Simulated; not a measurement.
**CaY: single points about a listed cell**

Aim: see how energy, forces, stress and gap of CaY answer to moves of single atoms, random distortions, further strains and shifts, swapped elements. Nothing is relaxed unless a step says so.

Computed with an electronic-structure code (DFT PBEsol, scalar-relativistic, plane waves, PAW, unless a step's input says otherwise).

## Step 1: The structure to begin with

The structure is monoclinic, space group C2/m (No. 12). The conventional cell has a = 3.953 Å, b = 5.866 Å, c = 6.176 Å, α = 90.00°, β = 90.28°, γ = 90.00°. Ca (site symmetry 2/m) has 6 Ca at 3.54 to 3.95 Å and 4 Y at 3.66 to 3.67 Å as nearest neighbours. Y (site symmetry 2/m) has 6 Y at 3.54 to 3.95 Å and 4 Ca at 3.66 to 3.67 Å as nearest neighbours.

Structure file:

```
CELL_PARAMETERS angstrom
1.97666 -2.93324 0.00000
1.97666 2.93324 0.00000
-0.03021 0.00000 6.17613
ATOMIC_POSITIONS crystal
Ca 0.00000 0.00000 0.00000
Y 0.50000 0.50000 0.50000
```

The structure comes from the Materials Project (structure only).

## Step 2: A random distortion, cell strained

The change: strain xx, yy, zz, yz, xz, xy = +3.0, +1.5, +3.0, +0.4, +0.6, +0.4 %; atoms moved by 0.10 Å root mean square, at most 0.10 Å.

The input, input.yaml:

```yaml
crystal:
  lattice:
    - [2.0231408127, -2.9680693242, 0.0002385661]
    - [2.0491293014, 2.9855825091, 0.0242324529]
    - [0.0071096419, 0.0251265479, 6.3589450903]
  atoms:
    - { symbol: Ca, position: [0.0244796099, 0.0026027625, -0.0088518168] }
    - { symbol: "Y", position: [0.4755203901, 0.4973972375, 0.5088518168] }
basis:
  ecutwfc: 420
kpoints:
  mp_grid: { grid: [12, 12, 6] }
hamiltonian:
  xc: pbesol
scf:
  occupations: { method: gaussian, width: 0.1 }
output:
  forces: true
  stress: true
  eigenvalues: true
```

The run is started by

```
$ dft run input.yaml --threads 1 --pin off --max-ram 1331MiB --backend cpu --events-out ev --progress --plain --runs-dir out
```

The program printed (excerpt; [...] marks lines left out):

```text
Warning: RAYON_NUM_THREADS=1 ignored (pool sized by the plan → 1); use --threads N
[...]
Pseudopotentials: kind: paw
Pseudopotential: Ca, paw, valence charge 10, recommended cutoff 420 eV (normal), Ca.paw
Pseudopotential: Y, paw, valence charge 11, recommended cutoff 420 eV (normal), Y.paw
Functional definition: PBEsol
[...]
Crystal: 2 atoms, lattice volume = 77.083 Å³
Basis set: ecut = 420 eV, 1487 PW (Γ), exchange–correlation on 50×50×90 points (8 copies of the dense FFT grid, shifted against one another)
Bands: 15, of which v1, the nominal top of the filled ones, is band 11 counted from 1 (10 counted from 0)
Symmetry: 1 space group operations
Space group: P1 (ITA 1), of the structure as read, at distance tolerance 4.3e-5 Å
k-points: 436 of 864 (time reversal used)
[...]
SCF iter   1: F=—  HF=-5588.427887 eV  |F-HF|=—  |Δ(HF+E_count)|=         —  Δρ=3.91e-3  dr2=4.12e-2  ethr=1.77e-3  ⟨swp⟩=6.4  Hψ=41581  notcnv=0
[...]
SCF iter   6: F=-5588.425687 eV  HF=-5588.425687 eV  |F-HF|=2.12e-8  |Δ(HF+E_count)|=   8.19e-8  Δρ=9.92e-6  dr2=7.25e-8  ethr=4.76e-10  ⟨swp⟩=6.5  Hψ=33948  notcnv=0
[...]
SCF converged after 6 iterations
Free energy (F): -5588.425687 eV
[...]
E sigma→0 (E₀):  -5588.416137 eV
Entropy (-TS):   -0.019101 eV (-9.550 meV/atom)
Fermi energy:    6.586966 eV
[...]
--- Forces (eV/Å), atoms counted from 1 ---
  atom   1  Ca    -0.11358916    -0.00235503     0.16016174
  atom   2  Y      0.11357729     0.00236412    -0.16016726
[...]
--- Stress (GPa, compression-positive) ---
       -2.944663      -0.127175      -0.209542
       -0.127175      -2.340644       0.036999
       -0.209542       0.036998      -2.903562
  P = ⅓ Tr σ = -2.7296 GPa (-27.296 kbar)
--- Band table (eV; the first three rows and the last of 436) ---
  k-point 0: bands = ["-36.6477", "-34.9134", "-16.6652", "-16.4724", "-16.4464", "-15.9414", "-15.9345", "-15.9052", "2.2391", "4.9680", "6.4677", "7.2817", "8.2981", "8.7923", "8.9265"]
[...]
```

Run time: 15 s. Hardware: 1 thread of an x86-64 CPU, shared host; peak memory 0.83 GiB.

## Step 3: A change within the space group

The change: strain xx, yy, zz, yz, xz, xy = +1.5, +4.2, +8.8, +0.0, +0.9, +0.0 %.

The input, input.yaml:

```yaml
crystal:
  lattice:
    - [2.0056549994, -3.0560233427, 0.0178689832]
    - [2.0056549994, 3.0560233427, 0.0178689832]
    - [0.0251774839, 0.0, 6.720965681]
  atoms:
    - { symbol: Ca, position: [0.0, 0.0, 0.0] }
    - { symbol: "Y", position: [0.5, 0.5, 0.5] }
basis:
  ecutwfc: 420
kpoints:
  mp_grid: { grid: [12, 12, 8] }
hamiltonian:
  xc: pbesol
scf:
  occupations: { method: gaussian, width: 0.1 }
output:
  forces: true
  stress: true
  eigenvalues: true
  populations: true
```

The run is started by

```
$ dft run input.yaml --threads 1 --pin off --max-ram 1331MiB --backend cpu --events-out ev --progress --plain --runs-dir out
```

The program printed (excerpt; [...] marks lines left out):

```text
Warning: RAYON_NUM_THREADS=1 ignored (pool sized by the plan → 1); use --threads N
[...]
[... 4 set-up lines as earlier in the session ...]
[...]
Crystal: 2 atoms, lattice volume = 82.387 Å³
Basis set: ecut = 420 eV, 1615 PW (Γ), exchange–correlation on 50×50×90 points (8 copies of the dense FFT grid, shifted against one another)
Bands: 15, of which v1, the nominal top of the filled ones, is band 11 counted from 1 (10 counted from 0)
Symmetry: 4 space group operations
Space group: C2/m (ITA 12), of the structure as read, at distance tolerance 4.4e-5 Å
k-points: 320 of 1152
[...]
SCF iter   1: F=—  HF=-5588.321064 eV  |F-HF|=—  |Δ(HF+E_count)|=         —  Δρ=4.07e-3  dr2=6.94e-2  ethr=1.77e-3  ⟨swp⟩=6.6  Hψ=30692  notcnv=0
[...]
SCF converged after 6 iterations
Free energy (F): -5588.317313 eV
[...]
E sigma→0 (E₀):  -5588.308327 eV
Entropy (-TS):   -0.017971 eV (-8.985 meV/atom)
Fermi energy:    6.032511 eV
[...]
--- Forces (eV/Å), atoms counted from 1 ---
  atom   1  Ca     0.00000000     0.00000000    -0.00000000
  atom   2  Y     -0.00000000     0.00000000    -0.00000000
[...]
--- Stress (GPa, compression-positive) ---
       -3.508198       0.000000      -0.141441
        0.000000      -3.018813       0.000000
       -0.141441       0.000000      -5.015048
  P = ⅓ Tr σ = -3.8474 GPa (-38.474 kbar)
--- Band table (eV; the first three rows and the last of 320) ---
  k-point 0: bands = ["-37.3421", "-35.6809", "-17.3420", "-17.1575", "-17.1443", "-16.7016", "-16.6957", "-16.6769", "1.8014", "4.3037", "5.6634", "6.9160", "7.4170", "8.2132", "8.4317"]
[...]
--- Löwdin populations: 2 sites ---
  site symbol       q [e]
     0     Ca      9.1309
     1      Y     11.2980
  spilling = 0.027192 (of n_electrons = 21.000000)
```

Run time: 8.8 s. Hardware: 1 thread of an x86-64 CPU, shared host; peak memory 0.63 GiB.

By site:

```
atom  Löwdin electrons
 Ca1              9.13
  Y2             11.30
```

The Löwdin counts miss 0.57 of the 21 electrons, which the atomic orbitals do not span, so they are no charges.

## Step 4: A random distortion, cell strained

Against the listed cell: strain xx, yy, zz, yz, xz, xy = -3.4, -3.0, -1.7, -0.4, -0.9, +0.3 %; atoms moved by 0.15 Å root mean square, at most 0.15 Å.

The input, input.yaml:

```yaml
crystal:
  lattice:
    - [1.9026350928, -2.8397788945, -0.0064676182]
    - [1.9178879304, 2.8500575132, -0.0291122156]
    - [-0.0847819505, -0.0239184245, 6.0723373294]
  atoms:
    - { symbol: Ca, position: [0.0102128252, -0.0364693738, -0.0053026705] }
    - { symbol: "Y", position: [0.4897871748, 0.5364693738, 0.5053026705] }
basis:
  ecutwfc: 420
kpoints:
  mp_grid: { grid: [12, 12, 6] }
hamiltonian:
  xc: pbesol
scf:
  occupations: { method: gaussian, width: 0.1 }
output:
  forces: true
  stress: true
  eigenvalues: true
```

The run is started by

```
$ dft run input.yaml --threads 1 --pin off --max-ram 1331MiB --backend cpu --events-out ev --progress --plain --runs-dir out
```

The program printed (excerpt; [...] marks lines left out):

```text
Warning: RAYON_NUM_THREADS=1 ignored (pool sized by the plan → 1); use --threads N
[...]
[... 4 set-up lines as earlier in the session ...]
[...]
Crystal: 2 atoms, lattice volume = 65.991 Å³
Basis set: ecut = 420 eV, 1299 PW (Γ), exchange–correlation on 48×48×90 points (8 copies of the dense FFT grid, shifted against one another)
Bands: 15, of which v1, the nominal top of the filled ones, is band 11 counted from 1 (10 counted from 0)
[... 1 set-up line as earlier in the session ...]
Space group: P1 (ITA 1), of the structure as read, at distance tolerance 4.0e-5 Å
k-points: 436 of 864 (time reversal used)
[...]
SCF iter   1: F=—  HF=-5588.500540 eV  |F-HF|=—  |Δ(HF+E_count)|=         —  Δρ=3.46e-3  dr2=1.43e-2  ethr=1.77e-3  ⟨swp⟩=6.6  Hψ=41780  notcnv=0
[...]
SCF iter   7: F=-5588.500342 eV  HF=-5588.500342 eV  |F-HF|=2.73e-9  |Δ(HF+E_count)|=   1.21e-8  Δρ=1.87e-6  dr2=4.91e-9  ethr=4.76e-10  ⟨swp⟩=3.7  Hψ=18314  notcnv=0
[...]
SCF converged after 7 iterations
Free energy (F): -5588.500342 eV
[...]
E sigma→0 (E₀):  -5588.492689 eV
Entropy (-TS):   -0.015307 eV (-7.654 meV/atom)
Fermi energy:    8.020151 eV
[...]
--- Forces (eV/Å), atoms counted from 1 ---
  atom   1  Ca     0.11271384    -0.00879426     0.17418857
  atom   2  Y     -0.11271754     0.00879510    -0.17419416
[...]
--- Stress (GPa, compression-positive) ---
        1.229943      -0.240603       0.451563
       -0.240603       1.864213       0.039977
        0.451563       0.039977       0.527626
  P = ⅓ Tr σ = 1.2073 GPa (12.073 kbar)
--- Band table (eV; the first three rows and the last of 436) ---
  k-point 0: bands = ["-34.7883", "-33.1343", "-14.8867", "-14.5612", "-14.5118", "-14.1522", "-14.1272", "-14.0839", "3.4177", "6.2605", "8.0876", "8.8669", "9.8184", "10.4164", "10.7728"]
[...]
```

Wall time 15 s (1 thread of an x86-64 CPU, shared host); peak memory 0.76 GiB.

Sizes of the forces (eV/Å): Ca1 0.21, Y2 0.21.

## Step 5: One element swapped, cell strained: Ca → Be, first probe

The change: Be takes all sites of Ca, and lengths are scaled by 0.869 as a first guess of the size; strain xx, yy, zz, yz, xz, xy = -1.4, -2.5, -2.3, +0.0, -4.0, +0.0 %.

The input, input.yaml:

```yaml
crystal:
  lattice:
    - [1.6928129916, -2.4851430991, -0.0686969469]
    - [1.6928129916, 2.4851430991, -0.0686969469]
    - [-0.2405191753, 0.0, 5.2415770169]
  atoms:
    - { symbol: Be, position: [0.0, 0.0, 0.0] }
    - { symbol: "Y", position: [0.5, 0.5, 0.5] }
basis:
  ecutwfc: 420
kpoints:
  mp_grid: { grid: [6, 6, 4] }
hamiltonian:
  xc: pbesol
scf:
  occupations: { method: gaussian, width: 0.1 }
output:
  forces: true
  stress: true
  eigenvalues: true
```

The run is started by

```
$ dft run input.yaml --threads 1 --pin off --max-ram 1331MiB --backend cpu --events-out ev --progress --plain --runs-dir out
```

The program printed (excerpt; [...] marks lines left out):

```text
Warning: RAYON_NUM_THREADS=1 ignored (pool sized by the plan → 1); use --threads N
[...]
[... 1 set-up line as earlier in the session ...]
Pseudopotential: Be, paw, valence charge 2, recommended cutoff 420 eV (normal), Be.paw
[... 2 set-up lines as earlier in the session ...]
[...]
Crystal: 2 atoms, lattice volume = 44.019 Å³
Basis set: ecut = 420 eV, 849 PW (Γ), exchange–correlation on 48×48×72 points (8 copies of the dense FFT grid, shifted against one another)
Bands: 11, of which v1, the nominal top of the filled ones, is band 7 counted from 1 (6 counted from 0)
[... 1 set-up line as earlier in the session ...]
Space group: C2/m (ITA 12), of the structure as read, at distance tolerance 3.5e-5 Å
k-points: 47 of 144
[...]
SCF iter   1: F=—  HF=-3883.889951 eV  |F-HF|=—  |Δ(HF+E_count)|=         —  Δρ=5.00e-3  dr2=3.88e-2  ethr=1.77e-3  ⟨swp⟩=5.6  Hψ=3137  notcnv=0
[...]
SCF iter   6: F=-3883.882432 eV  HF=-3883.882432 eV  |F-HF|=1.60e-10  |Δ(HF+E_count)|=   6.68e-8  Δρ=4.01e-6  dr2=2.34e-9  ethr=7.69e-10  ⟨swp⟩=5.6  Hψ=2239  notcnv=0
[...]
SCF converged after 6 iterations
Free energy (F): -3883.882432 eV
[...]
E sigma→0 (E₀):  -3883.878569 eV
Entropy (-TS):   -0.007726 eV (-3.863 meV/atom)
Fermi energy:    7.936513 eV
[...]
--- Forces (eV/Å), atoms counted from 1 ---
  atom   1  Be     0.00000000     0.00000000     0.00000000
  atom   2  Y      0.00000000     0.00000000     0.00000000
[...]
--- Stress (GPa, compression-positive) ---
        2.284115      -0.000000       3.679613
       -0.000000      -2.003906       0.000000
        3.679613       0.000000     -12.357576
  P = ⅓ Tr σ = -4.0258 GPa (-40.258 kbar)
--- Band table (eV; the first three rows and the last of 47) ---
  k-point 0: bands = ["-34.3446", "-14.3750", "-13.6925", "-13.5301", "1.9753", "6.0877", "7.4116", "8.8323", "12.1086", "13.0970", "13.8379"]
[...]
```

Wall time 0.78 s (1 thread of an x86-64 CPU, shared host); peak memory 0.37 GiB.

## Step 6: One element swapped, cell strained: Ca → Be

input.yaml, as its differences from that of step 5:

```diff
@@ -11,3 +11,3 @@
 kpoints:
-  mp_grid: { grid: [6, 6, 4] }
+  mp_grid: { grid: [16, 16, 8] }
 hamiltonian:
@@ -20 +20,2 @@
   eigenvalues: true
+  populations: true
```

The run is started by

```
$ dft run input.yaml --threads 1 --pin off --max-ram 1331MiB --backend cpu --events-out ev --progress --plain --runs-dir out
```

The program printed (excerpt; [...] marks lines left out):

```text
Warning: RAYON_NUM_THREADS=1 ignored (pool sized by the plan → 1); use --threads N
[...]
[... 4 set-up lines as earlier in the session ...]
[...]
Crystal: 2 atoms, lattice volume = 44.019 Å³
Basis set: ecut = 420 eV, 849 PW (Γ), exchange–correlation on 48×48×72 points (8 copies of the dense FFT grid, shifted against one another)
Bands: 11, of which v1, the nominal top of the filled ones, is band 7 counted from 1 (6 counted from 0)
[... 2 set-up lines as earlier in the session ...]
k-points: 554 of 2048
[...]
SCF iter   1: F=—  HF=-3883.898144 eV  |F-HF|=—  |Δ(HF+E_count)|=         —  Δρ=4.62e-3  dr2=2.79e-2  ethr=1.77e-3  ⟨swp⟩=5.7  Hψ=37062  notcnv=0
[...]
SCF converged after 6 iterations
Free energy (F): -3883.892601 eV
[...]
E sigma→0 (E₀):  -3883.888090 eV
Entropy (-TS):   -0.009022 eV (-4.511 meV/atom)
Fermi energy:    7.841708 eV
[...]
--- Forces (eV/Å), atoms counted from 1 ---
  atom   1  Be     0.00000000     0.00000000     0.00000000
  atom   2  Y      0.00000000     0.00000000    -0.00000000
[...]
--- Stress (GPa, compression-positive) ---
        3.081199      -0.000000       3.820235
       -0.000000      -1.455130       0.000000
        3.820234       0.000000     -12.781342
  P = ⅓ Tr σ = -3.7184 GPa (-37.184 kbar)
--- Band table (eV; the first three rows and the last of 554) ---
  k-point 0: bands = ["-34.3667", "-14.4047", "-13.7028", "-13.5534", "1.9808", "6.0816", "7.4102", "8.8194", "12.0999", "13.0806", "13.8299"]
[...]
--- Löwdin populations: 2 sites ---
  site symbol       q [e]
     0     Be      0.9743
     1      Y     11.4802
  spilling = 0.041964 (of n_electrons = 13.000000)
```

Wall time 7.1 s (1 thread of an x86-64 CPU, shared host); peak memory 0.57 GiB.

By site:

```
atom  Löwdin electrons
 Be1              0.97
  Y2             11.48
```

The Löwdin counts miss 0.55 of the 13 electrons, which the atomic orbitals do not span, so they are no charges.

## Step 7: A single atom displaced

Against the listed cell: atom 1 (Ca) moved by 0.15 Å.

The input, input.yaml:

```yaml
crystal:
  lattice:
    - [1.9766574348, -2.933238, 0.0]
    - [1.9766574348, 2.933238, 0.0]
    - [-0.0302115573, 0.0, 6.176133271]
  atoms:
    - { symbol: Ca, position: [-0.033696864, -0.007889207, -0.0162658407] }
    - { symbol: "Y", position: [0.5, 0.5, 0.5] }
basis:
  ecutwfc: 420
kpoints:
  mp_grid: { grid: [12, 12, 8] }
hamiltonian:
  xc: pbesol
scf:
  occupations: { method: gaussian, width: 0.1 }
output:
  forces: true
  stress: true
  eigenvalues: true
  populations: true
```

The run is started by

```
$ dft run input.yaml --threads 1 --pin off --max-ram 1331MiB --backend cpu --events-out ev --progress --plain --runs-dir out
```

The program printed (excerpt; [...] marks lines left out):

```text
Warning: RAYON_NUM_THREADS=1 ignored (pool sized by the plan → 1); use --threads N
[...]
[... 4 set-up lines as earlier in the session ...]
[...]
Crystal: 2 atoms, lattice volume = 71.619 Å³
Basis set: ecut = 420 eV, 1391 PW (Γ), exchange–correlation on 48×48×90 points (8 copies of the dense FFT grid, shifted against one another)
Bands: 15, of which v1, the nominal top of the filled ones, is band 11 counted from 1 (10 counted from 0)
[... 1 set-up line as earlier in the session ...]
Space group: P1 (ITA 1), of the structure as read, at distance tolerance 4.2e-5 Å
k-points: 580 of 1152 (time reversal used)
[...]
SCF converged after 7 iterations
Free energy (F): -5588.499961 eV
[...]
E sigma→0 (E₀):  -5588.492522 eV
Entropy (-TS):   -0.014877 eV (-7.439 meV/atom)
Fermi energy:    7.253964 eV
[...]
--- Forces (eV/Å), atoms counted from 1 ---
  atom   1  Ca     0.09260464     0.00284428     0.19637524
  atom   2  Y     -0.09260928    -0.00284308    -0.19638306
[...]
--- Stress (GPa, compression-positive) ---
       -1.164989       0.022730       0.174411
        0.022730      -1.109195      -0.016550
        0.174411      -0.016550      -1.060961
  P = ⅓ Tr σ = -1.1117 GPa (-11.117 kbar)
--- Band table (eV; the first three rows and the last of 580) ---
  k-point 0: bands = ["-35.7956", "-34.0773", "-15.8513", "-15.6043", "-15.5711", "-15.1044", "-15.0974", "-15.0532", "2.7670", "5.5844", "7.2456", "8.0326", "9.0207", "9.6046", "9.6814"]
[...]
--- Löwdin populations: 2 sites ---
  site symbol       q [e]
     0     Ca      9.0452
     1      Y     11.4242
  spilling = 0.025266 (of n_electrons = 21.000000)
```

Wall time 26 s (1 thread of an x86-64 CPU, shared host); peak memory 0.92 GiB.

Per atom:

```
atom  Löwdin electrons
 Ca1              9.05
  Y2             11.42
```

The Löwdin counts miss 0.53 of the 21 electrons, which the atomic orbitals do not span, so they are no charges.

Sizes of the forces (eV/Å): Ca1 0.22, Y2 0.22.

## Step 8: All points side by side

| step | case | energy (meV/atom) | pressure (GPa) | largest force (eV/Å) | gap on the mesh (eV) |
| --- | --- | --- | --- | --- | --- |
| 2 | a random distortion, cell strained | +0.0 | -2.7 | 0.20 | 0.00 |
| 3 | a change within the space group | +53.9* | -3.8 | 0.00 | 0.00 |
| 4 | a random distortion, cell strained | -38.3 | 1.2 | 0.21 | 0.00 |
| 6 | one element swapped, cell strained: Ca → Be | n/a | -3.7 | 0.00 | 0.00 |
| 7 | a single atom displaced | -38.2* | -1.1 | 0.22 | 0.00 |

Energies are counted from step 2, with the smearing taken to zero; a star marks another k mesh, which can shift energies by itself, so starred rows don't rank against the others. Other atoms or functionals have another zero of energy (n/a). A gap of 0.00 means none on the mesh at this level.

**Reading.** Among the distorted cells of the listed formula and level the largest force, 0.22 eV/Å, comes in step 7, shared by 2 atoms. The pressure is 1.2 GPa in the smallest cell and -3.8 GPa in the largest; between them shape and moved atoms count too. The distorted cells of the listed formula and level show no gap on the mesh.
